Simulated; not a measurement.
# SnF: from a guess to a relaxed structure, part 2 of 2

Where does this trial cell of SnF go when cell and atoms are let free?

DFT PBE, scalar-relativistic, plane waves, PAW. The steps go on from the part before.

## Step 4: Final relaxation

The end of the coarse run is made exact in the group found at a tolerance of 0.06 Å and reduced to its primitive cell.

The input, input.yaml:

```yaml
crystal:
  lattice:
    - [3.0336365432, 0.0, 0.0]
    - [0.0, 3.0336365432, 0.0]
    - [0.0, 0.0, 3.9630427109]
  atoms:
    - { symbol: Sn, position: [0.5, 0.5, 0.5] }
    - { symbol: F, position: [0.0, 0.0, 0.0] }
basis:
  ecutwfc: 420
kpoints:
  mp_grid: { grid: [18, 18, 14] }
hamiltonian:
  xc: pbe
scf:
  occupations: { method: gaussian, width: 0.1 }
output:
  forces: true
  stress: true
  eigenvalues: true
relax:
  adjacent_minimum: "off"
  f_tol: 0.01
  max_steps: 80
  cell: { stress_tol: 0.05 }
```

Launch:

```sh
$ dft run input.yaml --threads 1 --pin off --max-ram 2560MiB --backend cpu --events-out ev --progress --plain --runs-dir out
```

The program printed:

```text
Warning: RAYON_NUM_THREADS=1 ignored (pool sized by the plan → 1); use --threads N
Engine: dft, aarch64-unknown-linux-gnu
Pseudopotentials: kind: paw
Pseudopotential: Sn, paw, valence charge 14, recommended cutoff 420 eV (normal), Sn.paw
Pseudopotential: F, paw, valence charge 7, recommended cutoff 420 eV (normal), F.paw
Functional definition: PBE
  parameter kappa = 0.804
  parameter beta = 0.06672455060314922
  exchange = pbe_x(kappa = kappa, mu = beta*pi^2/3)
  correlation = pbe_c(beta = beta)
Crystal: 2 atoms, lattice volume = 36.472 Å³
Basis set: ecut = 420 eV, 717 PW (Γ), exchange–correlation on 48×48×54 points (8 copies of the dense FFT grid, shifted against one another)
Bands: 15, of which v1, the nominal top of the filled ones, is band 11 counted from 1 (10 counted from 0)
Symmetry: 16 space group operations
Space group: P4/mmm (ITA 123), of the structure as read, at distance tolerance 3.3e-5 Å
k-points: 440 of 4536
Non-local potential: Sn, projectors of the file, l = 0: 2, l = 1: 2, l = 2: 2, l = 3: 2
Non-local potential: F, projectors of the file, l = 0: 2, l = 1: 2, l = 2: 1
PAW form: soft (Blöchl's): semilocal exchange-correlation on the pseudo side does not see the compensation charge
PAW one-centre angular grid: Sn, 590 points (default); XC on 64 Gauss nodes
PAW one-centre angular grid: F, 110 points (default); XC on 64 Gauss nodes
Initial density: superposition of atomic densities (neutral atoms: chi_scale 0, normalization atom), corrected by the library's trained network
Initial wavefunctions: pseudopotential atomic-orbital guess
Functional: x = pbe(κ = 0.804, μ = 0.2195149727645171), c = pbe(β = 0.06672455060314922)
SCF iter   1: F=—  HF=-6832.143263 eV  |F-HF|=—  |Δ(HF+E_count)|=         —  Δρ=4.28e-3  dr2=6.54e-3  ethr=1.77e-3  ⟨swp⟩=5.1  Hψ=34146  notcnv=0
preconditioner: auto → none  [metal: Δε(μ)=0.004 eV  Ē_g=21.009 eV  σ=0.100 eV  W_gap=0.02  n_scr=6 (ndim 8)  ℏωp=28.2 eV  f_vac=0.000  D(μ)=0.98/eV (n_scr^D=6)  sad-step TF]
SCF iter   2: F=—  HF=-6832.141878 eV  |F-HF|=—  |Δ(HF+E_count)|=   1.39e-3  Δρ=2.41e-3  dr2=3.04e-3  ethr=3.12e-5  ⟨swp⟩=1.7  Hψ=10966  notcnv=0  defer=1
SCF iter   3: F=—  HF=-6832.141188 eV  |F-HF|=—  |Δ(HF+E_count)|=   6.90e-4  Δρ=8.91e-4  dr2=2.51e-4  ethr=1.45e-5  ⟨swp⟩=2.4  Hψ=9567  notcnv=0  defer=1
SCF iter   4: F=—  HF=-6832.141110 eV  |F-HF|=—  |Δ(HF+E_count)|=   7.76e-5  Δρ=1.76e-4  dr2=1.64e-5  ethr=1.20e-6  ⟨swp⟩=2.2  Hψ=10583  notcnv=0  defer=1
SCF iter   5: F=—  HF=-6832.141153 eV  |F-HF|=—  |Δ(HF+E_count)|=   4.30e-5  Δρ=7.53e-5  dr2=1.92e-6  ethr=7.83e-8  ⟨swp⟩=2.2  Hψ=8793  notcnv=0  defer=2
SCF iter   6: F=—  HF=-6832.141153 eV  |F-HF|=—  |Δ(HF+E_count)|=   3.33e-7  Δρ=1.61e-5  dr2=1.01e-7  ethr=9.13e-9  ⟨swp⟩=2.0  Hψ=7760  notcnv=0  defer=2
SCF iter   7: F=-6832.141153 eV  HF=-6832.141153 eV  |F-HF|=5.02e-10  |Δ(HF+E_count)|=   3.36e-8  Δρ=2.06e-6  dr2=1.11e-9  ethr=4.76e-10  ⟨swp⟩=6.0  Hψ=27975  notcnv=0
SCF 1 converged in 7 iterations: F = -6832.141153 eV  dr2 = 1.11e-9
relax step   1: F+E_penalty+E_count = -6832.14115275 eV  Δ(F+E_penalty+E_count) = +0.000e0 eV  max|allowed force component| = 6.449e-29 eV/Å  Δτ_max = 0.0000 Å  P = -0.254 GPa  Ω = 36.472 Å³  (7 SCF iters, dr2 threshold 1.00e-7 eV, accepted)
Crystal: 2 atoms, lattice volume = 36.179 Å³
Basis set: ecut = 420 eV, 709 PW (Γ), exchange–correlation on 48×48×54 points (8 copies of the dense FFT grid, shifted against one another)
Initial density: handed on by an earlier stage of this run
Initial wavefunctions: those handed on with the density
iter 1 solved again at ethr=7.63e-6 eV; its pass at ethr=3.10e-3 eV (dr2=1.60e-3 eV) is discarded
SCF iter   1: F=—  HF=-6832.143829 eV  |F-HF|=—  |Δ(HF+E_count)|=         —  Δρ=1.93e-3  dr2=1.61e-3  ethr=7.63e-6  ⟨swp⟩=1.6  Hψ=45442  notcnv=0
preconditioner: auto → none  [metal: Δε(μ)=0.015 eV  Ē_g=21.066 eV  σ=0.100 eV  W_gap=0.08  n_scr=6 (ndim 8)  ℏωp=28.3 eV  f_vac=0.000  D(μ)=0.78/eV (n_scr^D=2)]
SCF iter   2: F=—  HF=-6832.143408 eV  |F-HF|=—  |Δ(HF+E_count)|=   4.21e-4  Δρ=7.92e-4  dr2=2.14e-4  ethr=7.63e-6  ⟨swp⟩=1.2  Hψ=6770  notcnv=0
SCF iter   3: F=—  HF=-6832.143381 eV  |F-HF|=—  |Δ(HF+E_count)|=   2.71e-5  Δρ=9.75e-5  dr2=2.15e-6  ethr=1.02e-6  ⟨swp⟩=2.1  Hψ=9005  notcnv=0
SCF iter   4: F=—  HF=-6832.143464 eV  |F-HF|=—  |Δ(HF+E_count)|=   8.35e-5  Δρ=2.17e-5  dr2=1.17e-7  ethr=1.02e-8  ⟨swp⟩=2.4  Hψ=10805  notcnv=0
iter 5 did not close the SCF: its close was put off for the readings that it lacked (scf_convergence_deferred on its scf_iter line)
SCF iter   5: F=-6832.143464 eV  HF=-6832.143464 eV  |F-HF|=4.29e-10  |Δ(HF+E_count)|=   1.02e-8  Δρ=2.78e-6  dr2=1.53e-9  ethr=5.58e-10  ⟨swp⟩=2.0  Hψ=10416  notcnv=0
SCF iter   6: F=-6832.143464 eV  HF=-6832.143464 eV  |F-HF|=3.82e-11  |Δ(HF+E_count)|=  9.28e-10  Δρ=6.11e-7  dr2=8.44e-11  ethr=7.28e-12  ⟨swp⟩=1.7  Hψ=20028  notcnv=0
the search or the solves at the SCF's close seem to have found levels that the self-consistency loop had missed (the run counts 3). By its estimate they hold under 1e-12 electrons; where the run keeps them, the occupations were computed again with them
SCF 2 converged in 6 iterations: F = -6832.143464 eV  dr2 = 8.44e-11
relax step   2: F+E_penalty+E_count = -6832.14346436 eV  Δ(F+E_penalty+E_count) = -2.312e-3 eV  max|allowed force component| = 2.542e-29 eV/Å  Δτ_max = 0.0000 Å  P = +0.180 GPa  Ω = 36.179 Å³  energy of the carried Pulay correction = +6.263e-4 eV  (6 SCF iters, dr2 threshold 2.00e-7 eV, accepted)
Crystal: 2 atoms, lattice volume = 36.318 Å³
Basis set: ecut = 420 eV, 693 PW (Γ), exchange–correlation on 48×48×54 points (8 copies of the dense FFT grid, shifted against one another)
iter 1 solved again at ethr=1.14e-6 eV; its pass at ethr=3.10e-3 eV (dr2=2.39e-4 eV) is discarded
SCF iter   1: F=—  HF=-6832.143701 eV  |F-HF|=—  |Δ(HF+E_count)|=         —  Δρ=7.44e-4  dr2=2.56e-4  ethr=1.14e-6  ⟨swp⟩=2.0  Hψ=43547  notcnv=0
preconditioner: auto → none  [metal: Δε(μ)=0.003 eV  Ē_g=21.051 eV  σ=0.100 eV  W_gap=0.02  n_scr=6 (ndim 8)  ℏωp=28.2 eV  f_vac=0.000  D(μ)=0.86/eV (n_scr^D=2)]
SCF iter   2: F=—  HF=-6832.143635 eV  |F-HF|=—  |Δ(HF+E_count)|=   6.59e-5  Δρ=2.93e-4  dr2=3.50e-5  ethr=1.14e-6  ⟨swp⟩=1.3  Hψ=6860  notcnv=0
SCF iter   3: F=—  HF=-6832.143698 eV  |F-HF|=—  |Δ(HF+E_count)|=   6.35e-5  Δρ=3.66e-5  dr2=3.30e-7  ethr=1.67e-7  ⟨swp⟩=2.0  Hψ=8348  notcnv=0
iter 4 did not close the SCF: its close was put off for the readings that it lacked (scf_convergence_deferred on its scf_iter line)
SCF iter   4: F=-6832.143699 eV  HF=-6832.143699 eV  |F-HF|=2.54e-8  |Δ(HF+E_count)|=   3.19e-7  Δρ=1.04e-5  dr2=2.99e-8  ethr=1.57e-9  ⟨swp⟩=2.3  Hψ=10780  notcnv=0
iter 5 did not close the SCF: its close was put off for the readings that it lacked (scf_convergence_deferred on its scf_iter line)
SCF iter   5: F=-6832.143699 eV  HF=-6832.143699 eV  |F-HF|=3.86e-10  |Δ(HF+E_count)|=   8.65e-9  Δρ=1.89e-6  dr2=1.03e-9  ethr=1.42e-10  ⟨swp⟩=2.0  Hψ=10275  notcnv=0
SCF iter   6: F=-6832.143699 eV  HF=-6832.143699 eV  |F-HF|=2.27e-11  |Δ(HF+E_count)|=  9.28e-11  Δρ=3.88e-7  dr2=3.96e-11  ethr=4.89e-12  ⟨swp⟩=1.1  Hψ=19465  notcnv=0
SCF 3 converged in 6 iterations: F = -6832.143699 eV  dr2 = 3.96e-11
relax step   3: F+E_penalty+E_count = -6832.14369853 eV  Δ(F+E_penalty+E_count) = -2.342e-4 eV  max|allowed force component| = 1.321e-29 eV/Å  Δτ_max = 0.0000 Å  P = -0.043 GPa  Ω = 36.318 Å³  energy of the carried Pulay correction = +3.172e-4 eV  (6 SCF iters, dr2 threshold 2.00e-7 eV, accepted)
Crystal: 2 atoms, lattice volume = 36.288 Å³
iter 1 solved again at ethr=3.93e-8 eV; its pass at ethr=3.10e-3 eV (dr2=8.26e-6 eV) is discarded
SCF iter   1: F=—  HF=-6832.143707 eV  |F-HF|=—  |Δ(HF+E_count)|=         —  Δρ=1.21e-4  dr2=8.33e-6  ethr=3.93e-8  ⟨swp⟩=2.0  Hψ=40740  notcnv=0
preconditioner: auto → none  [metal: Δε(μ)=0.010 eV  Ē_g=21.052 eV  σ=0.100 eV  W_gap=0.06  n_scr=6 (ndim 8)  ℏωp=28.2 eV  f_vac=0.000  D(μ)=0.85/eV (n_scr^D=2)]
SCF iter   2: F=—  HF=-6832.143777 eV  |F-HF|=—  |Δ(HF+E_count)|=   6.98e-5  Δρ=3.86e-5  dr2=1.09e-6  ethr=3.93e-8  ⟨swp⟩=1.3  Hψ=6787  notcnv=0
SCF iter   3: F=—  HF=-6832.143774 eV  |F-HF|=—  |Δ(HF+E_count)|=   2.52e-6  Δρ=6.05e-6  dr2=1.64e-8  ethr=5.20e-9  ⟨swp⟩=1.7  Hψ=7101  notcnv=0
iter 4 did not close the SCF: its close was put off for the readings that it lacked (scf_convergence_deferred on its scf_iter line)
SCF iter   4: F=-6832.143774 eV  HF=-6832.143774 eV  |F-HF|=8.91e-11  |Δ(HF+E_count)|=   2.66e-9  Δρ=1.38e-6  dr2=2.87e-10  ethr=7.81e-11  ⟨swp⟩=2.0  Hψ=8122  notcnv=0
iter 5 did not close the SCF: its close was put off for the readings that it lacked (scf_convergence_deferred on its scf_iter line)
SCF iter   5: F=-6832.143774 eV  HF=-6832.143774 eV  |F-HF|=6.37e-12  |Δ(HF+E_count)|=  1.15e-10  Δρ=1.95e-7  dr2=6.42e-12  ethr=1.37e-12  ⟨swp⟩=2.0  Hψ=11180  notcnv=0
SCF iter   6: F=-6832.143774 eV  HF=-6832.143774 eV  |F-HF|=5.46e-12  |Δ(HF+E_count)|=  1.09e-11  Δρ=5.96e-8  dr2=5.88e-13  ethr=1.00e-12  ⟨swp⟩=2.0  Hψ=16603  notcnv=0
SCF 4 converged in 6 iterations: F = -6832.143774 eV  dr2 = 5.88e-13
relax step   4: F+E_penalty+E_count = -6832.14377423 eV  Δ(F+E_penalty+E_count) = -7.570e-5 eV  max|allowed force component| = 1.913e-29 eV/Å  Δτ_max = 0.0000 Å  P = +0.010 GPa  Ω = 36.288 Å³  energy of the carried Pulay correction = +3.884e-4 eV  (6 SCF iters, dr2 threshold 8.00e-9 eV, accepted)
Initial wavefunctions: pseudopotential atomic-orbital guess (no wavefunctions were taken with the density)
iter 1 solved again at ethr=2.18e-7 eV; its pass at ethr=3.10e-3 eV (dr2=4.57e-5 eV) is discarded
SCF iter   1: F=—  HF=-6832.143456 eV  |F-HF|=—  |Δ(HF+E_count)|=         —  Δρ=8.65e-5  dr2=3.26e-7  ethr=2.18e-7  ⟨swp⟩=2.9  Hψ=50395  notcnv=0
SCF iter   2: F=—  HF=-6832.143527 eV  |F-HF|=—  |Δ(HF+E_count)|=   7.06e-5  Δρ=4.09e-5  dr2=6.68e-8  ethr=1.55e-9  ⟨swp⟩=2.2  Hψ=8745  notcnv=0
SCF iter   3: F=—  HF=-6832.143528 eV  |F-HF|=—  |Δ(HF+E_count)|=   5.87e-7  Δρ=3.98e-6  dr2=9.87e-10  ethr=3.18e-10  ⟨swp⟩=2.0  Hψ=11183  notcnv=0
SCF iter   4: F=—  HF=-6832.143528 eV  |F-HF|=—  |Δ(HF+E_count)|=   4.84e-9  Δρ=7.64e-7  dr2=3.42e-11  ethr=4.70e-12  ⟨swp⟩=2.0  Hψ=11248  notcnv=0
iter 5 did not close the SCF: its close was put off for the readings that it lacked (scf_convergence_deferred on its scf_iter line)
SCF iter   5: F=-6832.143528 eV  HF=-6832.143528 eV  |F-HF|=9.09e-13  |Δ(HF+E_count)|=  1.66e-10  Δρ=1.22e-7  dr2=2.53e-12  ethr=1.00e-12  ⟨swp⟩=2.0  Hψ=11126  notcnv=0
SCF iter   6: F=-6832.143528 eV  HF=-6832.143528 eV  |F-HF|=1.82e-12  |Δ(HF+E_count)|=  9.09e-13  Δρ=1.36e-8  dr2=2.85e-14  ethr=1.00e-12  ⟨swp⟩=4.0  Hψ=25785  notcnv=0
SCF 5 converged in 6 iterations: F = -6832.143528 eV  dr2 = 2.85e-14
relax step   5: F+E_penalty+E_count = -6832.14352756 eV  Δ(F+E_penalty+E_count) = +2.467e-4 eV  max|allowed force component| = 1.913e-29 eV/Å  Δτ_max = 0.0000 Å  P = -0.007 GPa  Ω = 36.288 Å³  stress off target by 6.41e-2 GPa  SCF on the basis re-selected at this cell (its energy is not comparable with the rows above)  (6 SCF iters)
basis re-selected at this cell: Δ(F+E_penalty+E_count) = +2.467e-4 eV, ΔP = -0.017 GPa vs the last step (what re-selecting the basis moved, of the pressure what is left beyond the Pulay correction that the steps carried, after the strain that the cell walked since its last selection, with what the two solves' SCF thresholds leave and, on support functions, any second-order correction that the steps lacked; it is no measure of the basis error at this ecutwfc). This SCF's stress stands 6.41e-2 GPa from its target on what of the cell is left free (relax.cell.stress_tol is 5.00e-2 GPa) and its largest allowed force component is 1.91e-29 eV/Å (relax.f_tol is 1.00e-2 eV/Å): not within both, so this SCF does not close the relaxation
Crystal: 2 atoms, lattice volume = 36.282 Å³
iter 1 solved again at ethr=6.12e-9 eV; its pass at ethr=3.10e-3 eV (dr2=1.29e-6 eV) is discarded
SCF iter   1: F=—  HF=-6832.143477 eV  |F-HF|=—  |Δ(HF+E_count)|=         —  Δρ=7.08e-5  dr2=1.85e-6  ethr=6.12e-9  ⟨swp⟩=3.0  Hψ=43007  notcnv=0
preconditioner: auto → none  [metal: Δε(μ)=0.011 eV  Ē_g=21.054 eV  σ=0.100 eV  W_gap=0.06  n_scr=6 (ndim 8)  ℏωp=28.3 eV  f_vac=0.000  D(μ)=0.84/eV (n_scr^D=2)]
SCF iter   2: F=—  HF=-6832.143547 eV  |F-HF|=—  |Δ(HF+E_count)|=   7.08e-5  Δρ=3.04e-5  dr2=2.47e-7  ethr=6.12e-9  ⟨swp⟩=2.5  Hψ=10524  notcnv=0
iter 3 did not close the SCF: its close was put off for the readings that it lacked (scf_convergence_deferred on its scf_iter line)
SCF iter   3: F=-6832.143547 eV  HF=-6832.143547 eV  |F-HF|=3.00e-9  |Δ(HF+E_count)|=   4.47e-9  Δρ=4.42e-6  dr2=4.55e-9  ethr=1.18e-9  ⟨swp⟩=2.3  Hψ=9448  notcnv=0
iter 4 did not close the SCF: its close was put off for the readings that it lacked (scf_convergence_deferred on its scf_iter line)
SCF iter   4: F=-6832.143547 eV  HF=-6832.143547 eV  |F-HF|=8.00e-11  |Δ(HF+E_count)|=   3.41e-9  Δρ=1.10e-6  dr2=2.70e-10  ethr=2.17e-11  ⟨swp⟩=2.4  Hψ=10842  notcnv=0
iter 5 did not close the SCF: its close was put off for the readings that it lacked (scf_convergence_deferred on its scf_iter line)
SCF iter   5: F=-6832.143547 eV  HF=-6832.143547 eV  |F-HF|=1.82e-12  |Δ(HF+E_count)|=  1.50e-10  Δρ=1.29e-7  dr2=4.36e-12  ethr=1.28e-12  ⟨swp⟩=2.0  Hψ=10431  notcnv=0
SCF iter   6: F=-6832.143547 eV  HF=-6832.143547 eV  |F-HF|=0.00e0  |Δ(HF+E_count)|=  2.73e-12  Δρ=2.89e-8  dr2=1.61e-13  ethr=1.00e-12  ⟨swp⟩=1.7  Hψ=15548  notcnv=0
SCF 6 converged in 6 iterations: F = -6832.143547 eV  dr2 = 1.61e-13
relax step   6: F+E_penalty+E_count = -6832.14354735 eV  Δ(F+E_penalty+E_count) = -1.979e-5 eV  max|allowed force component| = 7.691e-29 eV/Å  Δτ_max = 0.0000 Å  P = +0.000 GPa  Ω = 36.282 Å³  energy of the carried Pulay correction = +1.078e-5 eV  (6 SCF iters, dr2 threshold 1.03e-8 eV, accepted)
iter 1 solved again at ethr=2.27e-7 eV; its pass at ethr=3.10e-3 eV (dr2=4.76e-5 eV) is discarded
SCF iter   1: F=—  HF=-6832.143466 eV  |F-HF|=—  |Δ(HF+E_count)|=         —  Δρ=5.41e-6  dr2=1.26e-9  ethr=2.27e-7  ⟨swp⟩=2.8  Hψ=50440  notcnv=0
eigensolver tolerance schedule: the retry pair's looser diagonalisation over-reported the residual by 37931.16 of it (diagonalisation noise at an unbounded share of the residual, at the tolerance the schedule requests for it); recorded, not acted on — ethr = c·dr2/N_el stays at c = 1.0e-1
SCF iter   2: F=—  HF=-6832.143537 eV  |F-HF|=—  |Δ(HF+E_count)|=   7.04e-5  Δρ=2.62e-6  dr2=3.42e-10  ethr=5.98e-12  ⟨swp⟩=3.0  Hψ=13172  notcnv=0
SCF iter   3: F=—  HF=-6832.143537 eV  |F-HF|=—  |Δ(HF+E_count)|=   1.02e-9  Δρ=5.67e-7  dr2=3.54e-11  ethr=1.63e-12  ⟨swp⟩=2.0  Hψ=11242  notcnv=0
iter 4 did not close the SCF: its close was put off for the readings that it lacked (scf_convergence_deferred on its scf_iter line)
SCF iter   4: F=-6832.143537 eV  HF=-6832.143537 eV  |F-HF|=1.82e-12  |Δ(HF+E_count)|=  3.73e-11  Δρ=1.56e-7  dr2=2.85e-12  ethr=1.00e-12  ⟨swp⟩=1.0  Hψ=6600  notcnv=0
iter 5 did not close the SCF: its close was put off for the readings that it lacked (scf_convergence_deferred on its scf_iter line)
SCF iter   5: F=-6832.143537 eV  HF=-6832.143537 eV  |F-HF|=9.09e-13  |Δ(HF+E_count)|=    0.00e0  Δρ=5.07e-8  dr2=2.39e-13  ethr=1.00e-12  ⟨swp⟩=1.0  Hψ=6600  notcnv=0
iter 6 did not close the SCF: its close was put off for the readings that it lacked (scf_convergence_deferred on its scf_iter line)
SCF iter   6: F=-6832.143537 eV  HF=-6832.143537 eV  |F-HF|=0.00e0  |Δ(HF+E_count)|=  1.82e-12  Δρ=5.72e-9  dr2=2.93e-15  ethr=1.00e-12  ⟨swp⟩=1.0  Hψ=6600  notcnv=0
iter 7 did not close the SCF: its close was put off for the readings that it lacked (scf_convergence_deferred on its scf_iter line)
SCF iter   7: F=-6832.143537 eV  HF=-6832.143537 eV  |F-HF|=1.82e-12  |Δ(HF+E_count)|=  1.82e-12  Δρ=1.96e-9  dr2=3.75e-16  ethr=1.00e-12  ⟨swp⟩=1.0  Hψ=6600  notcnv=0
SCF iter   8: F=-6832.143537 eV  HF=-6832.143537 eV  |F-HF|=1.82e-12  |Δ(HF+E_count)|=    0.00e0  Δρ=5.22e-10  dr2=2.67e-17  ethr=1.00e-12  ⟨swp⟩=2.1  Hψ=16998  notcnv=0
SCF 7 converged in 8 iterations: F = -6832.143537 eV  dr2 = 2.67e-17
relax step   7: F+E_penalty+E_count = -6832.14353664 eV  Δ(F+E_penalty+E_count) = +1.071e-5 eV  max|allowed force component| = 8.954e-29 eV/Å  Δτ_max = 0.0000 Å  P = -0.000 GPa  Ω = 36.282 Å³  stress off target by 7.24e-3 GPa  SCF on the basis re-selected at this cell (its energy is not comparable with the rows above)  (8 SCF iters)
basis re-selected at this cell: Δ(F+E_penalty+E_count) = +1.071e-5 eV, ΔP = -0.000 GPa vs the last step (what re-selecting the basis moved, of the pressure what is left beyond the Pulay correction that the steps carried, after the strain that the cell walked since its last selection, with what the two solves' SCF thresholds leave and, on support functions, any second-order correction that the steps lacked; it is no measure of the basis error at this ecutwfc). This SCF's stress stands 7.24e-3 GPa from its target on what of the cell is left free (relax.cell.stress_tol is 5.00e-2 GPa) and its largest allowed force component is 8.95e-29 eV/Å (relax.f_tol is 1.00e-2 eV/Å): within both
SCF converged after 8 iterations
Free energy (F): -6832.143537 eV
Harris-Foulkes:  -6832.143537 eV  (|F-HF|=1.82e-12)
Internal energy: -6832.139320 eV  (E = F + TS)
E sigma→0 (E₀):  -6832.141428 eV
Entropy (-TS):   -0.004216 eV (-2.108 meV/atom)
Fermi energy:    8.946917 eV
--- Per-component energies (eV) ---
  E_band       = -114.234817
  E_kinetic    = 390.547299
  E_local      = -1313.733519  (includes V_loc(G=0)·N_el)
  E_nonlocal   = 40.461680
  E_hartree    = 691.528485
  E_xc         = -462.601256
  E_vxc        = -198.260668  (∫ρ·V_xc dr)
  E_paw        = -4333.607862  (= ΣΔE_a)
  E_vpaw       = -416.308611  (= ΣTr[D̂ρ^β])
  E_aug_tail   = 0.002031  (compensation charges beyond the density's cutoff)
  E_ewald      = -1844.736179
  E_smearing   = -0.004216  (= −TS)
  E_closure    = 0.000000  (closes the sum)
  Σ components = -6832.143537   (vs F -6832.143537, Δ=0.00e0)
--- Forces (eV/Å), atoms counted from 1 ---
  atom   1  Sn    -0.00000000    -0.00000000     0.00000000
  atom   2  F      0.00000000     0.00000000     0.00000000
  max |Σ_I F_I| component: 1.74e-28 eV/Å
--- Stress (GPa, compression-positive) ---
       -0.003972       0.000000       0.000000
        0.000000      -0.003972       0.000000
        0.000000       0.000000       0.007244
  P = ⅓ Tr σ = -0.0002 GPa (-0.002 kbar)
--- Band table (eV; the first three rows and the last of 440) ---
  k-point 0: bands = ["-13.6919", "-13.0597", "-13.0272", "-12.7879", "-12.7879", "-12.6119", "-0.2559", "3.9577", "5.4093", "5.4093", "11.9590", "15.4788", "16.3579", "16.3579", "18.5911"]
  k-point 1: bands = ["-13.6892", "-13.0596", "-13.0267", "-12.7882", "-12.7882", "-12.6119", "-0.2951", "4.0384", "5.4141", "5.4141", "11.6732", "15.8064", "16.3431", "16.3431", "18.6238"]
  k-point 2: bands = ["-13.6818", "-13.0595", "-13.0252", "-12.7889", "-12.7889", "-12.6119", "-0.3998", "4.2686", "5.4273", "5.4273", "11.0181", "16.3014", "16.3014", "16.5864", "18.7211"]
  k-point 439: bands = ["-13.3285", "-12.9134", "-12.9134", "-12.8844", "-12.7999", "-12.4779", "4.4067", "4.4067", "4.7215", "6.8059", "8.0568", "8.0568", "11.2072", "15.9421", "19.5484"]
--- Relaxed structure (5 steps of the walk, 5 accepted, 2 SCFs on fresh bases) ---
  F+E_penalty+E_count = -6832.14353664 eV   max|allowed force component| = 8.954e-29 eV/Å   (the final SCF, on the basis selected at the relaxed cell)
  cell:  # Å, volume = 36.2819 Å³
    - [3.009834620826223, -1.1011135350580385e-34, 0.0]
    - [-1.1011135350580385e-34, 3.009834620826223, 0.0]
    - [0.0, 0.0, 4.005015439664516]
  atoms:
    - { symbol: Sn, position: [0.5000000000000001, 0.5000000000000001, 0.49999999999999994] }
    - { symbol: F, position: [-3.161892918322974e-35, 7.935731245987072e-36, 0.0] }
```

It took 77 s on 1 thread of Arm Neoverse V2, shared host; peak memory 0.5 GiB.

Relaxation path:

```csv
step,E - E(step 1) (eV/cell),largest force component (eV/Å),pressure (GPa),volume (Å³)
1,0.0000,0.0000,-0.25,36.47
2,-0.0023,0.0000,0.18,36.18
3,-0.0025,0.0000,-0.04,36.32
4,-0.0026,0.0000,0.01,36.29
5,-0.0024,0.0000,-0.01,36.29
6,-0.0024,0.0000,0.00,36.28
7,-0.0024,0.0000,0.00,36.28
```

Step 1 is the start. Steps 5, 7 each repeat the geometry before them on a plane-wave basis chosen anew, so the energy can jump there without any move.

|  | before | after | change |
| --- | --- | --- | --- |
| a (Å) | 3.034 | 3.010 | -0.8 % |
| b (Å) | 3.034 | 3.010 | -0.8 % |
| c (Å) | 3.963 | 4.005 | +1.1 % |
| volume (Å³/atom) | 18.24 | 18.14 | -0.5 % |
| shortest distance (Å) | 2.920 | 2.922 | +0.1 % |
| space group (0.01 Å) | P4/mmm | P4/mmm | same |

The run keeps the 16 symmetry operations of the start, so it could not have lowered the symmetry.

## Step 5: Outcome

The summary covers parts 1 to 2. Changes of volume or cell count from the first structure of part 1.

| quantity | value |
| --- | --- |
| symmetry at the end (tolerance 0.05 Å) | space group P4/mmm (No. 123) |
| conventional cell | a = 3.010 Å, b = 3.010 Å, c = 4.005 Å, α = 90.00°, β = 90.00°, γ = 90.00° |
| volume | 18.14 Å³/atom |
| energy over the elements (uncorrected; H, N, O, F and Cl as molecules), grey Sn | -1.17 eV/atom |
| gap on the mesh | none (metal) |

**Reading.** The space group P4/mmm (No. 123) is kept, and the volume per atom shrinks by 31.4 % from the first guess. A negative formation energy is needed for stability but isn't enough; other structures and compounds were not set against it here. No finished test with a distortion of lower symmetry is shown, so the end may be a saddle point. Spin polarisation is off in the runs that give these values; a magnetic solution could lie lower.
